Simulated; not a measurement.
**AsN: a trial structure relaxed**

The task: take a trial cell of AsN to zero force and stress.

Method: DFT PBE, scalar-relativistic, plane waves, PAW.

### Step 1. The system as given

The structure is triclinic, space group P1 (No. 1). Conventional cell: a = 3.074 Å, b = 3.074 Å, c = 15.000 Å, α = 90.00°, β = 90.00°, γ = 119.81°. As (site symmetry 1) is surrounded by 3 N at 1.72 to 1.86 Å. N (site symmetry 1) has 3 As at 1.72 to 1.86 Å as nearest neighbours.

Coordinates:

```
CELL_PARAMETERS angstrom
3.07437 0.00000 0.00000
-1.52823 2.66764 0.00000
0.00000 0.00000 15.00000
ATOMIC_POSITIONS crystal
As 0.97874 0.98260 0.50208
N 0.67601 0.33989 0.49792
```

A structure generator made this guess: species swapped into a sheet modelled on a layer of BN, with As on the B sites. The dimensions are guesses.

Only a and b are periodic; c spans vacuum, so the box's volume, pressure and space group aren't properties of the sheet.

### Step 2. Probe: one point on a coarse mesh

input.yaml reads:

```yaml
crystal:
  lattice:
    - [3.07437284, 0.0, 0.0]
    - [-1.52822639, 2.667638, 0.0]
    - [0.0, 0.0, 15.0]
  atoms:
    - { symbol: As, position: [0.97873999, 0.98259599, 0.50207569] }
    - { symbol: "N", position: [0.67600653, 0.3398855, 0.49792431] }
  periodic: [true, true, false]
basis:
  ecutwfc: 420
kpoints:
  mp_grid: { grid: [6, 6, 1] }
hamiltonian:
  xc: pbe
scf:
  occupations: { method: gaussian, width: 0.1 }
  lower_state_search: "off"
output:
  forces: true
  stress: true
  eigenvalues: true
```

Command:

```
dft run input.yaml --threads 1 --pin off --max-ram 2048MiB --backend cpu --events-out ev --progress --plain --runs-dir out
```

Log:

```text
Warning: crystal.periodic: the lattice vector that does not repeat stood 0.000° off the slab's normal, 15.000 Å along it as the deck builds it. The run solves the slab on a vector along the normal, 23.925 Å long, with every atom where it was (on the deck's vector they left 14.94 Å outside them, and the widest stretch free of ions among them is 0.06 Å). A fractional position that the run reports is one of the run's cell, which starts as this one, and not of the deck's: it goes into a deck with that cell's vectors. The slab on that cell runs as it stands in a deck that lists each atom with its symbol and moment, types crystal.periodic and leaves out crystal.checkpoint, crystal.saddle_side, crystal.structure_sha256, crystal.space_group, crystal.setting, crystal.reduce_to_primitive, crystal.supercell, crystal.defects and each atom's wyckoff. Where those keys changed the vectors of the plane, lay the indices of each lattice_plane and lattice_line anew on these rows. Along the normal they count this vector already. An outside_sphere can name other atoms there (type this run's as sites). In the order of the run's atom list the slab is: crystal.lattice: [[3.07437284, 0.0, 0.0], [-1.52822639, 2.667638, 0.0], [0.0, -0.0, 23.9245414]]; position: [0.97873999, 0.9825959899999999, 0.31478703077669024]; position: [0.67600653, 0.3398855, 0.3121842348041831];
Warning: RAYON_NUM_THREADS=1 ignored (pool sized by the plan → 1); use --threads N
crystal.periodic: the lattice vector that does not repeat stood 0.000° off the slab's normal, 15.000 Å along it as the deck builds it. The run solves the slab on a vector along the normal, 23.925 Å long, with every atom where it was (on the deck's vector they left 14.94 Å outside them, and the widest stretch free of ions among them is 0.06 Å). A fractional position that the run reports is one of the run's cell, which starts as this one, and not of the deck's: it goes into a deck with that cell's vectors. The slab on that cell runs as it stands in a deck that lists each atom with its symbol and moment, types crystal.periodic and leaves out crystal.checkpoint, crystal.saddle_side, crystal.structure_sha256, crystal.space_group, crystal.setting, crystal.reduce_to_primitive, crystal.supercell, crystal.defects and each atom's wyckoff. Where those keys changed the vectors of the plane, lay the indices of each lattice_plane and lattice_line anew on these rows. Along the normal they count this vector already. An outside_sphere can name other atoms there (type this run's as sites). In the order of the run's atom list the slab is: crystal.lattice: [[3.07437284, 0.0, 0.0], [-1.52822639, 2.667638, 0.0], [0.0, -0.0, 23.9245414]]; position: [0.97873999, 0.9825959899999999, 0.31478703077669024]; position: [0.67600653, 0.3398855, 0.3121842348041831];
Engine: dft, aarch64-unknown-linux-gnu
Pseudopotentials: kind: paw
Pseudopotential: As, paw, valence charge 15, recommended cutoff 420 eV (normal), As.paw
Pseudopotential: N, paw, valence charge 5, recommended cutoff 420 eV (normal), N.paw
Functional definition: PBE
  parameter kappa = 0.804
  parameter beta = 0.06672455060314922
  exchange = pbe_x(kappa = kappa, mu = beta*pi^2/3)
  correlation = pbe_c(beta = beta)
Crystal: 2 atoms, lattice volume = 196.213 Å³
Basis set: ecut = 420 eV, 3815 PW (Γ), exchange–correlation on 48×48×320 points (8 copies of the dense FFT grid, shifted against one another)
Bands: 14, of which v1, the nominal top of the filled ones, is band 10 counted from 1 (9 counted from 0)
Symmetry: 1 space group operations
Space group: P1 (ITA 1), of the structure as read, at distance tolerance 5.8e-5 Å
k-points: 20 of 36 (time reversal used)
Non-local potential: As, projectors of the file, l = 0: 2, l = 1: 2, l = 2: 3, l = 3: 1
Non-local potential: N, projectors of the file, l = 0: 2, l = 1: 2, l = 2: 1
PAW form: soft (Blöchl's): semilocal exchange-correlation on the pseudo side does not see the compensation charge
PAW one-centre angular grid: As, 590 points (default); XC on 64 Gauss nodes
PAW one-centre angular grid: N, 110 points (default); XC on 64 Gauss nodes
Initial density: superposition of atomic densities (neutral atoms: chi_scale 0, normalization atom), corrected by the library's trained network
Initial wavefunctions: pseudopotential atomic-orbital guess
Functional: x = pbe(κ = 0.804, μ = 0.2195149727645171), c = pbe(β = 0.06672455060314922)
SCF iter   1: F=—  HF=-5236.241853 eV  |F-HF|=—  |Δ(HF+E_count)|=         —  Δρ=8.57e-3  dr2=1.76e-1  ethr=1.77e-3  ⟨swp⟩=9.2  Hψ=2147  notcnv=0
preconditioner: auto → LDOS  [insulator: Δε(μ)=0.180 eV  Ē_g=11.934 eV  σ=0.100 eV  W_gap=0.63  n_scr=14 (ndim 8)  ℏωp=7.9 eV  f_vac=0.813  D(μ)=1.05/eV (n_scr^D=6)  ε∞_Penn≈1.4  β→1.0]
SCF iter   2: F=—  HF=-5236.206128 eV  |F-HF|=—  |Δ(HF+E_count)|=   3.57e-2  Δρ=3.45e-3  dr2=2.73e-2  ethr=8.79e-4  ⟨swp⟩=3.3  Hψ=650  notcnv=0
SCF iter   3: F=—  HF=-5236.208054 eV  |F-HF|=—  |Δ(HF+E_count)|=   1.93e-3  Δρ=2.86e-3  dr2=2.53e-2  ethr=1.37e-4  ⟨swp⟩=3.8  Hψ=664  notcnv=0
SCF iter   4: F=—  HF=-5236.204718 eV  |F-HF|=—  |Δ(HF+E_count)|=   3.34e-3  Δρ=9.98e-4  dr2=5.29e-3  ethr=1.27e-4  ⟨swp⟩=2.7  Hψ=481  notcnv=0
SCF iter   5: F=—  HF=-5236.204338 eV  |F-HF|=—  |Δ(HF+E_count)|=   3.81e-4  Δρ=2.63e-4  dr2=3.08e-4  ethr=2.64e-5  ⟨swp⟩=2.1  Hψ=398  notcnv=0
SCF iter   6: F=—  HF=-5236.204368 eV  |F-HF|=—  |Δ(HF+E_count)|=   2.99e-5  Δρ=6.28e-5  dr2=1.03e-5  ethr=1.54e-6  ⟨swp⟩=3.1  Hψ=540  notcnv=0
SCF iter   7: F=—  HF=-5236.204353 eV  |F-HF|=—  |Δ(HF+E_count)|=   1.43e-5  Δρ=2.35e-5  dr2=2.32e-6  ethr=5.15e-8  ⟨swp⟩=3.1  Hψ=520  notcnv=0
SCF iter   8: F=—  HF=-5236.204354 eV  |F-HF|=—  |Δ(HF+E_count)|=   5.64e-7  Δρ=6.09e-6  dr2=2.56e-7  ethr=1.16e-8  ⟨swp⟩=3.0  Hψ=427  notcnv=0
SCF iter   9: F=-5236.204354 eV  HF=-5236.204354 eV  |F-HF|=2.90e-8  |Δ(HF+E_count)|=   3.29e-7  Δρ=1.59e-6  dr2=5.87e-9  ethr=5.00e-10  ⟨swp⟩=12.2  Hψ=1663  notcnv=0
SCF 1 converged in 9 iterations: F = -5236.204354 eV  dr2 = 5.87e-9
SCF converged after 9 iterations
Free energy (F): -5236.204354 eV
Harris-Foulkes:  -5236.204354 eV  (|F-HF|=2.90e-8)
Internal energy: -5236.193652 eV  (E = F + TS)
E sigma→0 (E₀):  -5236.199003 eV
Entropy (-TS):   -0.010702 eV (-5.351 meV/atom)
Fermi energy:    -3.907707 eV
--- Per-component energies (eV) ---
  E_band       = -542.032965
  E_kinetic    = 240.299665
  E_local      = -25669.022741  (includes V_loc(G=0)·N_el)
  E_nonlocal   = -620.678739
  E_hartree    = 12727.254962
  E_xc         = -140.497419
  E_vxc        = -157.187631  (∫ρ·V_xc dr)
  E_paw        = -1964.349523  (= ΣΔE_a)
  E_vpaw       = 210.050701  (= ΣTr[D̂ρ^β])
  E_aug_tail   = 0.000100  (compensation charges beyond the density's cutoff)
  E_ewald      = 10190.800042
  E_smearing   = -0.010702  (= −TS)
  E_closure    = 0.000000  (closes the sum)
  Σ components = -5236.204354   (vs F -5236.204354, Δ=0.00e0)
--- Forces (eV/Å), atoms counted from 1 ---
  atom   1  As     1.28144186     1.80618382     1.29274019
  atom   2  N     -1.28143559    -1.80616767    -1.29274784
  max |Σ_I F_I| component: 1.62e-5 eV/Å
--- 2D stress c σ (N/m, compression-positive) ---
       21.258542      -1.823722       0.000000
       -1.823722      25.882079       0.000000
        0.000000       0.000000       0.000000
  P = ½ c Tr σ = 23.5703 N/m
--- Band table (eV; the first three rows and the last of 20) ---
  k-point 0: bands = ["-41.2769", "-41.2634", "-40.9935", "-40.9846", "-40.9703", "-24.8248", "-11.4184", "-10.9661", "-9.7975", "-7.1490", "-1.4833 (-1.4833°)", "-1.1771 (-1.1774°)", "-0.6798", "0.1541"]
  k-point 1: bands = ["-41.2773", "-41.2504", "-40.9878", "-40.9827", "-40.9739", "-24.3944", "-13.1902", "-10.9428", "-10.5228", "-5.4745", "-1.7728", "-0.8619 (-0.8620°)", "-0.1430", "0.5133"]
  k-point 2: bands = ["-41.2787", "-41.2245", "-40.9897", "-40.9808", "-40.9653", "-23.2086", "-16.4150", "-11.5202", "-9.6630", "-4.6819", "-3.4139", "-0.2413", "1.7027", "1.9499"]
  k-point 19: bands = ["-41.2769", "-41.2188", "-40.9952", "-40.9798", "-40.9551", "-22.2519", "-17.9371", "-12.0827", "-8.6751", "-5.1272", "-4.6093", "1.0273", "3.3654", "3.7448"]
  ° read free of the cell's end (the report's vacuum.weakly_bound_levels)
```

It took 4.9 s on 1 thread of Arm Neoverse V2, shared host; peak memory 0.37 GiB.

From the probe: largest force 2.56 eV/Å, gap on this mesh none (metal). A cheap, loose relaxation comes first.

[end of part 1 of 4]
